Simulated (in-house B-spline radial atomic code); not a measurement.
# Re¹⁰⁺: binding energies from hole states

Aim: binding energies of the shells of Re¹⁰⁺, from runs with electrons taken out, set against the orbital energies of the parent.

Program: in-house B-spline radial atomic code version 1. Level of theory: Dirac-Hartree-Fock, average of configuration, Fermi nucleus, basis-set limit. These are calculated values, not measurements, unless marked.

## (1) The system

| Item | Value |
| --- | --- |
| element | rhenium (Z = 75) |
| charge | +10 |
| electrons | 65 |
| configuration | [Kr] 4d10 4f14 5s2 5p3 |
| Hamiltonian | Dirac-Coulomb |
| nucleus | Fermi, rms radius 5.370 fm |

Outer shells as boxes (Hund's rule):

[Kr] 4d10 4f14 5s2 5p3
```
[Kr] core
4d [↑↓][↑↓][↑↓][↑↓][↑↓]
4f [↑↓][↑↓][↑↓][↑↓][↑↓][↑↓][↑↓]
5s [↑↓]
5p [↑ ][↑ ][↑ ]
```

The boxes draw the filling by Hund's rule, which heavy ions in jj coupling don't follow; these runs average over all states of the configuration.

The run's settings:

```ini
Z = 75
electrons = 65.0
configuration = [Kr] 4d10 4f14 5s2 5p3
hamiltonian = dirac
method = hf
spin_polarised = False
nucleus = fermi
rms_radius = 5.3698
mass_number = 187
atomic_mass = 186.955752217
speed_of_light = 137.035999084
```

This reference run was done before. Its total energy is -16678.792083 hartree, and its levels are (the highest eight at most):

| orbital | occupation | energy (eV) | <r> (bohr) |
| --- | --- | --- | --- |
| 4p3/2 | 4 | -640.01 | 0.4775 |
| 4d3/2 | 4 | -464.11 | 0.4919 |
| 4d5/2 | 6 | -450.02 | 0.5029 |
| 5s1/2 | 2 | -250.55 | 0.9897 |
| 4f5/2 | 6 | -226.00 | 0.5511 |
| 4f7/2 | 8 | -223.32 | 0.5582 |
| 5p1/2 | 1 | -216.15 | 1.051 |
| 5p3/2 | 2 | -202.24 | 1.115 |

## (2) The 4d3/2 hole

In configurations, a minus sign after the shell means j = l − 1/2 and a plus sign j = l + 1/2; the count of electrons follows.

The settings differ from step 1 so:

```diff
@@ -1,4 +1,4 @@
 Z = 75
-electrons = 65.0
-configuration = [Kr] 4d10 4f14 5s2 5p3
+electrons = 64.0
+configuration = 1s2 2s2 2p6 3s2 3p6 3d10 4s2 4p6 4d-3 4d+6 4f14 5s2 5p3
 hamiltonian = dirac
```

Main fields of the result record, rounded:

```text
status: converged
scf [iteration, energy, orbital gradient]:
  - [1, -16577.5662526, 1.89]
  - [2, -16623.7057962, 2.0]
  - [3, -16659.9598113, 0.392]
  - [4, -16661.8741173, 0.132]
  - [5, -16661.9575248, 0.0397]
  - [6, -16661.9728747, 0.0193]
  - [7, -16661.9766891, 0.00074]
  - [8, -16661.9766918, 0.00018]
  - [9, -16661.9766921, 6.03e-06]
  - [10, -16661.9766921, 1.63e-07]
energy [hartree]: {"total": -16661.9766921, "kinetic": 18832.3294085, "nuclear": -41205.9136153, "coulomb": 6028.00934061, "exact_exchange": -316.401825876}
breit [hartree]: {"gaunt": 20.1157, "retardation": -2.129658, "frequency_dependence": -0.3571425}
qed [hartree]: {"self_energy": 14.75427, "uehling": -2.811646, "wichmann_kroll": 0.1139107}
recoil [hartree]: 0.03013424
total_with_corrections [hartree]: -16632.2611221
orbitals [hartree, bohr; first row names the columns]:
  - ["name", "occ", "eps", "<r>"]
  - ["1s1/2", 2.0, -2658.9471, 0.018036]
  - ["2s1/2", 2.0, -472.5264, 0.075527]
  - ["2p1/2", 2.0, -451.49623, 0.06253]
  - ["2p3/2", 4.0, -398.5024, 0.070562]
  - ["3s1/2", 2.0, -117.48954, 0.19637]
  - ["3p1/2", 2.0, -108.14925, 0.18673]
  - ["3p3/2", 4.0, -96.459773, 0.20147]
  - ["3d3/2", 4.0, -80.985557, 0.17668]
  - ["3d5/2", 6.0, -78.519384, 0.18099]
  - ["4s1/2", 2.0, -31.527721, 0.43925]
  - ["4p1/2", 2.0, -27.465777, 0.44461]
  - ["4p3/2", 4.0, -24.825393, 0.47542]
  - ["4d3/2", 3.0, -18.355599, 0.4882]
  - ["4d5/2", 6.0, -17.851116, 0.49892]
  - ["4f5/2", 6.0, -9.500915, 0.53866]
  - ["4f7/2", 8.0, -9.4942326, 0.54345]
  - ["5s1/2", 2.0, -10.164777, 0.97008]
  - ["5p1/2", 1.0, -8.8581365, 1.0259]
  - ["5p3/2", 2.0, -8.3179522, 1.0861]
sum_r [bohr^k]: {"-1": 549.4443, "1": 24.8046, "2": 16.06799}
energy_minus_base [hartree]: 16.8153905
energy_minus_base_with_corrections [hartree]: 16.79865
```

Run time: 0.88 s. Hardware: 1 thread, shared host.

energy_minus_base is the energy less that of the reference run.

## (3) The 4d5/2 hole

The settings differ from step 2 so:

```diff
@@ -2,3 +2,3 @@
 electrons = 64.0
-configuration = 1s2 2s2 2p6 3s2 3p6 3d10 4s2 4p6 4d-3 4d+6 4f14 5s2 5p3
+configuration = 1s2 2s2 2p6 3s2 3p6 3d10 4s2 4p6 4d-4 4d+5 4f14 5s2 5p3
 hamiltonian = dirac
```

Results of the run:

```text
status: converged
scf [iteration, energy, orbital gradient]:
  - [1, -16578.4379858, 1.83]
  - [2, -16624.3503693, 2.0]
  - [3, -16660.477918, 0.391]
  - [4, -16662.3800984, 0.132]
  - [5, -16662.4631945, 0.0393]
  - [6, -16662.4783877, 0.019]
  - [7, -16662.4821581, 0.000736]
  - [8, -16662.4821608, 0.000177]
  - [9, -16662.4821611, 5.73e-06]
  - [10, -16662.4821611, 1.13e-07]
energy [hartree]: {"total": -16662.4821611, "kinetic": 18833.8635658, "nuclear": -41208.8708811, "coulomb": 6028.97993689, "exact_exchange": -316.454782646}
breit [hartree]: {"gaunt": 20.12558, "retardation": -2.12973, "frequency_dependence": -0.3567956}
qed [hartree]: {"self_energy": 14.75285, "uehling": -2.811626, "wichmann_kroll": 0.1139099}
recoil [hartree]: 0.03013252
total_with_corrections [hartree]: -16632.7578335
orbitals [hartree, bohr; first row names the columns]:
  - ["name", "occ", "eps", "<r>"]
  - ["1s1/2", 2.0, -2658.9069, 0.018036]
  - ["2s1/2", 2.0, -472.49505, 0.075527]
  - ["2p1/2", 2.0, -451.49858, 0.062534]
  - ["2p3/2", 4.0, -398.44931, 0.070561]
  - ["3s1/2", 2.0, -117.46997, 0.19638]
  - ["3p1/2", 2.0, -108.14148, 0.18676]
  - ["3p3/2", 4.0, -96.433824, 0.20146]
  - ["3d3/2", 4.0, -81.015449, 0.17645]
  - ["3d5/2", 6.0, -78.466501, 0.18121]
  - ["4s1/2", 2.0, -31.518633, 0.43929]
  - ["4p1/2", 2.0, -27.60986, 0.4446]
  - ["4p3/2", 4.0, -24.743556, 0.47561]
  - ["4d3/2", 4.0, -18.368001, 0.4884]
  - ["4d5/2", 5.0, -17.830819, 0.49894]
  - ["4f5/2", 6.0, -9.5847045, 0.53748]
  - ["4f7/2", 8.0, -9.4194197, 0.54491]
  - ["5s1/2", 2.0, -10.163289, 0.97022]
  - ["5p1/2", 1.0, -8.8661602, 1.0251]
  - ["5p3/2", 2.0, -8.3130501, 1.0867]
sum_r [bohr^k]: {"-1": 549.4837, "1": 24.8013, "2": 16.06644}
energy_minus_base [hartree]: 16.3099215
energy_minus_base_with_corrections [hartree]: 16.3019386
```

Run time: 0.93 s. Hardware: 1 thread, shared host.

## (4) The 4f5/2 hole

The settings differ from step 3 so:

```diff
@@ -2,3 +2,3 @@
 electrons = 64.0
-configuration = 1s2 2s2 2p6 3s2 3p6 3d10 4s2 4p6 4d-4 4d+5 4f14 5s2 5p3
+configuration = 1s2 2s2 2p6 3s2 3p6 3d10 4s2 4p6 4d10 4f-5 4f+8 5s2 5p3
 hamiltonian = dirac
```

Results of the run:

```text
status: converged
scf [iteration, energy, orbital gradient]:
  - [1, -16593.2172068, 1.82]
  - [2, -16636.5423006, 1.88]
  - [3, -16668.8794626, 0.371]
  - [4, -16670.5983446, 0.124]
  - [5, -16670.6727235, 0.0389]
  - [6, -16670.6880971, 0.0169]
  - [7, -16670.6910313, 0.000691]
  - [8, -16670.6910338, 0.000162]
  - [9, -16670.691034, 5.16e-06]
  - [10, -16670.691034, 1.62e-07]
energy [hartree]: {"total": -16670.6910341, "kinetic": 18841.9645444, "nuclear": -41229.7227135, "coulomb": 6034.45365169, "exact_exchange": -317.386516613}
breit [hartree]: {"gaunt": 20.14025, "retardation": -2.133016, "frequency_dependence": -0.3569425}
qed [hartree]: {"self_energy": 14.75316, "uehling": -2.81148, "wichmann_kroll": 0.113904}
recoil [hartree]: 0.0301252
total_with_corrections [hartree]: -16640.9550391
orbitals [hartree, bohr; first row names the columns]:
  - ["name", "occ", "eps", "<r>"]
  - ["1s1/2", 2.0, -2658.6228, 0.018036]
  - ["2s1/2", 2.0, -472.26483, 0.075536]
  - ["2p1/2", 2.0, -451.23863, 0.06254]
  - ["2p3/2", 4.0, -398.22363, 0.070572]
  - ["3s1/2", 2.0, -117.39455, 0.19643]
  - ["3p1/2", 2.0, -108.03762, 0.18679]
  - ["3p3/2", 4.0, -96.367679, 0.20155]
  - ["3d3/2", 4.0, -80.876644, 0.17648]
  - ["3d5/2", 6.0, -78.404228, 0.1811]
  - ["4s1/2", 2.0, -31.516349, 0.43939]
  - ["4p1/2", 2.0, -27.533569, 0.44473]
  - ["4p3/2", 4.0, -24.799069, 0.47562]
  - ["4d3/2", 4.0, -18.24136, 0.48889]
  - ["4d5/2", 6.0, -17.806803, 0.49936]
  - ["4f5/2", 5.0, -9.5329273, 0.53849]
  - ["4f7/2", 8.0, -9.4591333, 0.54437]
  - ["5s1/2", 2.0, -10.152501, 0.97094]
  - ["5p1/2", 1.0, -8.8482896, 1.0267]
  - ["5p3/2", 2.0, -8.3082502, 1.0873]
sum_r [bohr^k]: {"-1": 549.7617, "1": 24.77281, "2": 16.02208}
energy_minus_base [hartree]: 8.10104856
energy_minus_base_with_corrections [hartree]: 8.10473305
```

Run time: 0.93 s. Hardware: 1 thread, shared host.

Radial density 4πr²n(r) and radial functions P(r) = rR(r):

| r (bohr) | 4πr²n | 4f7/2 | 5p3/2 |
| --- | --- | --- | --- |
| 0.00167 | 17.82 | 0.0000 | 0.0034 |
| 0.00250 | 30.92 | 0.0000 | 0.0071 |
| 0.00376 | 50.70 | 0.0000 | 0.0147 |
| 0.00565 | 75.60 | 0.0000 | 0.0300 |
| 0.00848 | 98.36 | 0.0000 | 0.0587 |
| 0.0127 | 106.8 | 0.0002 | 0.1082 |
| 0.0192 | 97.90 | 0.0010 | 0.1845 |
| 0.0288 | 97.78 | 0.0041 | 0.2682 |
| 0.0432 | 126.7 | 0.0161 | 0.2972 |
| 0.0649 | 132.9 | 0.0571 | 0.1589 |
| 0.0976 | 106.6 | 0.1765 | -0.1830 |
| 0.147 | 126.0 | 0.4509 | -0.4264 |
| 0.220 | 89.81 | 0.8899 | -0.0745 |
| 0.331 | 69.69 | 1.3059 | 0.5765 |
| 0.497 | 68.22 | 1.3347 | 0.3173 |
| 0.747 | 25.52 | 0.9130 | -0.7686 |
| 1.12 | 8.313 | 0.3839 | -1.1210 |
| 1.69 | 0.9169 | 0.0767 | -0.4831 |
| 2.53 | 0.01038 | 0.0051 | -0.0591 |
| 3.81 | 3.325e-06 | 0.0001 | -0.0012 |

On the record's full grid the radial density has clear maxima near r = 0.013, 0.053, 0.15, 0.41 bohr.

## (5) The 4f7/2 hole

The settings differ from step 4 so:

```diff
@@ -2,3 +2,3 @@
 electrons = 64.0
-configuration = 1s2 2s2 2p6 3s2 3p6 3d10 4s2 4p6 4d10 4f-5 4f+8 5s2 5p3
+configuration = 1s2 2s2 2p6 3s2 3p6 3d10 4s2 4p6 4d10 4f-6 4f+7 5s2 5p3
 hamiltonian = dirac
```

Results of the run:

```text
status: converged
scf [iteration, energy, orbital gradient]:
  - [1, -16593.4407453, 1.82]
  - [2, -16636.6732259, 1.88]
  - [3, -16668.9763642, 0.37]
  - [4, -16670.6911338, 0.124]
  - [5, -16670.7652225, 0.0387]
  - [6, -16670.7805666, 0.0168]
  - [7, -16670.783468, 0.000691]
  - [8, -16670.7834705, 0.000162]
  - [9, -16670.7834708, 4.67e-06]
  - [10, -16670.7834708, 1.51e-07]
energy [hartree]: {"total": -16670.7834707, "kinetic": 18842.2258849, "nuclear": -41230.5303939, "coulomb": 6034.92412597, "exact_exchange": -317.403087666}
breit [hartree]: {"gaunt": 20.14399, "retardation": -2.132998, "frequency_dependence": -0.3569092}
qed [hartree]: {"self_energy": 14.75275, "uehling": -2.811474, "wichmann_kroll": 0.1139037}
recoil [hartree]: 0.03012463
total_with_corrections [hartree]: -16641.0440798
orbitals [hartree, bohr; first row names the columns]:
  - ["name", "occ", "eps", "<r>"]
  - ["1s1/2", 2.0, -2658.6117, 0.018036]
  - ["2s1/2", 2.0, -472.25279, 0.075536]
  - ["2p1/2", 2.0, -451.22733, 0.06254]
  - ["2p3/2", 4.0, -398.21119, 0.070572]
  - ["3s1/2", 2.0, -117.38353, 0.19644]
  - ["3p1/2", 2.0, -108.04936, 0.18683]
  - ["3p3/2", 4.0, -96.343522, 0.20154]
  - ["3d3/2", 4.0, -80.905951, 0.17657]
  - ["3d5/2", 6.0, -78.364755, 0.18104]
  - ["4s1/2", 2.0, -31.511146, 0.43942]
  - ["4p1/2", 2.0, -27.577702, 0.44477]
  - ["4p3/2", 4.0, -24.771023, 0.47567]
  - ["4d3/2", 4.0, -18.330981, 0.48874]
  - ["4d5/2", 6.0, -17.740799, 0.49958]
  - ["4f5/2", 6.0, -9.557142, 0.53813]
  - ["4f7/2", 7.0, -9.4345408, 0.54496]
  - ["5s1/2", 2.0, -10.151454, 0.97103]
  - ["5p1/2", 1.0, -8.8551857, 1.0262]
  - ["5p3/2", 2.0, -8.3042876, 1.0877]
sum_r [bohr^k]: {"-1": 549.7725, "1": 24.77043, "2": 16.01965}
energy_minus_base [hartree]: 8.00861186
energy_minus_base_with_corrections [hartree]: 8.01569233
```

Run time: 0.89 s. Hardware: 1 thread, shared host.

## (6) The 5s hole

The settings differ from step 5 so:

```diff
@@ -2,3 +2,3 @@
 electrons = 64.0
-configuration = 1s2 2s2 2p6 3s2 3p6 3d10 4s2 4p6 4d10 4f-6 4f+7 5s2 5p3
+configuration = 1s2 2s2 2p6 3s2 3p6 3d10 4s2 4p6 4d10 4f14 5s1 5p3
 hamiltonian = dirac
```

Results of the run:

```text
status: converged
scf [iteration, energy, orbital gradient]:
  - [1, -16591.4683805, 1.81]
  - [2, -16631.8421047, 1.99]
  - [3, -16667.8536559, 0.351]
  - [4, -16669.5295599, 0.0641]
  - [5, -16669.5977331, 0.0331]
  - [6, -16669.6078866, 0.0184]
  - [7, -16669.6112978, 0.000392]
  - [8, -16669.6113012, 8.36e-05]
  - [9, -16669.6113012, 5.24e-06]
  - [10, -16669.6113012, 1.91e-07]
energy [hartree]: {"total": -16669.6113012, "kinetic": 18838.4634795, "nuclear": -41245.8109436, "coulomb": 6056.09245834, "exact_exchange": -318.356295508}
breit [hartree]: {"gaunt": 20.12902, "retardation": -2.131302, "frequency_dependence": -0.3569492}
qed [hartree]: {"self_energy": 14.74155, "uehling": -2.809468, "wichmann_kroll": 0.1138248}
recoil [hartree]: 0.0300959
total_with_corrections [hartree]: -16639.8945284
orbitals [hartree, bohr; first row names the columns]:
  - ["name", "occ", "eps", "<r>"]
  - ["1s1/2", 2.0, -2658.3427, 0.018036]
  - ["2s1/2", 2.0, -471.91018, 0.075533]
  - ["2p1/2", 2.0, -450.9039, 0.062536]
  - ["2p3/2", 4.0, -397.8797, 0.070567]
  - ["3s1/2", 2.0, -116.96802, 0.19645]
  - ["3p1/2", 2.0, -107.63831, 0.18681]
  - ["3p3/2", 4.0, -95.945253, 0.20154]
  - ["3d3/2", 4.0, -80.497722, 0.17653]
  - ["3d5/2", 6.0, -77.98409, 0.18107]
  - ["4s1/2", 2.0, -31.14871, 0.44097]
  - ["4p1/2", 2.0, -27.221963, 0.44592]
  - ["4p3/2", 4.0, -24.463836, 0.47701]
  - ["4d3/2", 4.0, -18.001851, 0.49113]
  - ["4d5/2", 6.0, -17.483089, 0.50198]
  - ["4f5/2", 6.0, -9.2428595, 0.54683]
  - ["4f7/2", 8.0, -9.1433269, 0.55359]
  - ["5s1/2", 1.0, -10.069412, 0.97748]
  - ["5p1/2", 1.0, -8.678294, 1.0375]
  - ["5p3/2", 2.0, -8.1497736, 1.1002]
sum_r [bohr^k]: {"-1": 549.9762, "1": 24.54305, "2": 15.64237}
energy_minus_base [hartree]: 9.18078138
energy_minus_base_with_corrections [hartree]: 9.16524377
```

Run time: 0.87 s. Hardware: 1 thread, shared host.

## (7) The 5p hole

The settings differ from step 6 so:

```diff
@@ -2,3 +2,3 @@
 electrons = 64.0
-configuration = 1s2 2s2 2p6 3s2 3p6 3d10 4s2 4p6 4d10 4f14 5s1 5p3
+configuration = 1s2 2s2 2p6 3s2 3p6 3d10 4s2 4p6 4d10 4f14 5s2 5p2
 hamiltonian = dirac
```

Results of the run:

```text
status: converged
scf [iteration, energy, orbital gradient]:
  - [1, -16593.4814292, 1.81]
  - [2, -16633.6988819, 1.92]
  - [3, -16669.4506622, 0.369]
  - [4, -16671.1267693, 0.121]
  - [5, -16671.1957471, 0.0323]
  - [6, -16671.2057559, 0.0182]
  - [7, -16671.2094482, 0.000697]
  - [8, -16671.2094503, 0.000163]
  - [9, -16671.2094505, 5.47e-06]
  - [10, -16671.2094505, 1.29e-07]
energy [hartree]: {"total": -16671.2094505, "kinetic": 18841.3167375, "nuclear": -41254.0612919, "coulomb": 6060.55957675, "exact_exchange": -319.024472852}
breit [hartree]: {"gaunt": 20.12763, "retardation": -2.130572, "frequency_dependence": -0.3564128}
qed [hartree]: {"self_energy": 14.75073, "uehling": -2.81127, "wichmann_kroll": 0.1138948}
recoil [hartree]: 0.03010711
total_with_corrections [hartree]: -16641.485335
orbitals [hartree, bohr; first row names the columns]:
  - ["name", "occ", "eps", "<r>"]
  - ["1s1/2", 2.0, -2658.279, 0.018036]
  - ["2s1/2", 2.0, -471.85355, 0.075531]
  - ["2p1/2", 2.0, -450.83947, 0.062536]
  - ["2p3/2", 4.0, -397.81551, 0.070567]
  - ["3s1/2", 2.0, -116.9144, 0.19643]
  - ["3p1/2", 2.0, -107.57373, 0.18681]
  - ["3p3/2", 4.0, -95.880863, 0.20155]
  - ["3d3/2", 4.0, -80.433883, 0.17653]
  - ["3d5/2", 6.0, -77.920228, 0.18107]
  - ["4s1/2", 2.0, -31.102595, 0.44048]
  - ["4p1/2", 2.0, -27.155333, 0.44609]
  - ["4p3/2", 4.0, -24.39851, 0.47732]
  - ["4d3/2", 4.0, -17.938577, 0.49131]
  - ["4d5/2", 6.0, -17.420556, 0.50224]
  - ["4f5/2", 6.0, -9.1816306, 0.54761]
  - ["4f7/2", 8.0, -9.0827087, 0.55446]
  - ["5s1/2", 2.0, -9.9304236, 0.97965]
  - ["5p1/2", 0.66667, -8.7067032, 1.0373]
  - ["5p3/2", 1.3333, -8.1805235, 1.0991]
sum_r [bohr^k]: {"-1": 550.0863, "1": 24.45844, "2": 15.4342}
energy_minus_base [hartree]: 7.58263207
energy_minus_base_with_corrections [hartree]: 7.57443718
```

Run time: 0.84 s. Hardware: 1 thread, shared host.

## (8) Results

| hole | ΔSCF (eV) | with Breit, QED, recoil (eV) | −ε of the parent (eV) | −ε less ΔSCF (eV) |
| --- | --- | --- | --- | --- |
| 4d3/2 | 457.57 | 457.11 | 464.11 | 6.54 |
| 4d5/2 | 443.82 | 443.60 | 450.02 | 6.21 |
| 4f5/2 | 220.44 | 220.54 | 226.00 | 5.56 |
| 4f7/2 | 217.93 | 218.12 | 223.32 | 5.39 |
| 5s | 249.82 | 249.40 | 250.55 | 0.73 |
| 5p | 206.33 | 206.11 | - | - |

Koopmans' values overshoot, as they freeze the orbitals; relaxation lowers the cost by 6.5 eV for 4d3/2 and 5.39 eV for 4f7/2. The spin-orbit splitting of the 4f hole is 2.42 eV with those corrections. A dash stands where an open shell is averaged over j, so that no single parent level belongs to the hole. Values are for the free ion, measured from the vacuum level.
